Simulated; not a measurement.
Program: an electronic-structure code.

The input (input.yaml):

```yaml
accuracy: low
crystal:
  lattice:
    - [0.0, 5.29727, 5.29727]
    - [5.29727, 0.0, 5.29727]
    - [5.29727, 5.29727, 0.0]
  atoms:
    - { symbol: Ti, position: [0.68309053, 0.09000492, 0.8776668] }
    - { symbol: Ti, position: [0.85042637, 0.10558419, 0.45995825] }
    - { symbol: Ti, position: [0.92367743, 0.60836482, 0.11880368] }
    - { symbol: Ti, position: [0.39103321, 0.90472814, 0.13585445] }
    - { symbol: Ti, position: [0.1970745, 0.89507426, 0.55884007] }
    - { symbol: Ti, position: [0.13920467, 0.3542461, 0.90688893] }
    - { symbol: Pt, position: [0.05100521, 0.00434957, 0.01333192] }
    - { symbol: Au, position: [0.23744802, 0.31290273, 0.27560299] }
    - { symbol: Ti, position: [0.13681051, 0.64077556, 0.3895249] }
    - { symbol: Ti, position: [0.44722289, 0.61059612, 0.88810722] }
    - { symbol: Ti, position: [0.39193136, 0.14169571, 0.58276274] }
    - { symbol: Ti, position: [0.94103927, 0.31679705, 0.66126451] }
    - { symbol: Ti, position: [0.66892436, 0.3972467, 0.11174802] }
    - { symbol: Ti, position: [0.65016433, 0.85459784, 0.35689171] }
    - { symbol: Pt, position: [0.51409841, 0.52074085, 0.44405722] }
    - { symbol: Au, position: [0.7809331, 0.72596846, 0.79044256] }
basis:
  ecutwfc: 420.0
kpoints:
  mp_grid: { grid: [2, 2, 2] }
hamiltonian:
  xc: pbe
scf:
  occupations: { method: fermi_dirac, width: 0.17 }
  lower_state_search: "off"
  max_iter: 100
md:
  timestep: 3
  n_steps: 25
  ensemble: langevin
  temperature: 1600.0
  initial_velocities: maxwell_boltzmann
  seed: 531318
  friction: 0.02
```

Launched with:

```bash
$ dft run input.yaml --threads 2 --pin off --max-ram 5120MiB --backend cpu --events-out ev --progress --plain --runs-dir out
```

Problem. What does the program answer?

Solution. The input was rejected before any iteration.

```
Error: YAML parse error: error: line 37 column 13: unknown variant `langevin`, expected one of nve, nve_milne, nvt_langevin, nvt_nose_hoover, npt_langevin
  --> <input>:37:13
   |
35 |   timestep: 3
36 |   n_steps: 25
37 |   ensemble: langevin
   |             ^ unknown variant `langevin`, expected one of nve, nve_milne, nvt_langevin, nvt_nose_hoover, npt_langevin
38 |   temperature: 1600.0
39 |   initial_velocities: maxwell_boltzmann
```

Run time: the PBE dynamics run behind this (16 atoms in its input) lasted 0.03 s of wall time on 2 threads of Intel Xeon Platinum 8375C (Ice Lake). The host was shared with other jobs. The program was a development build.
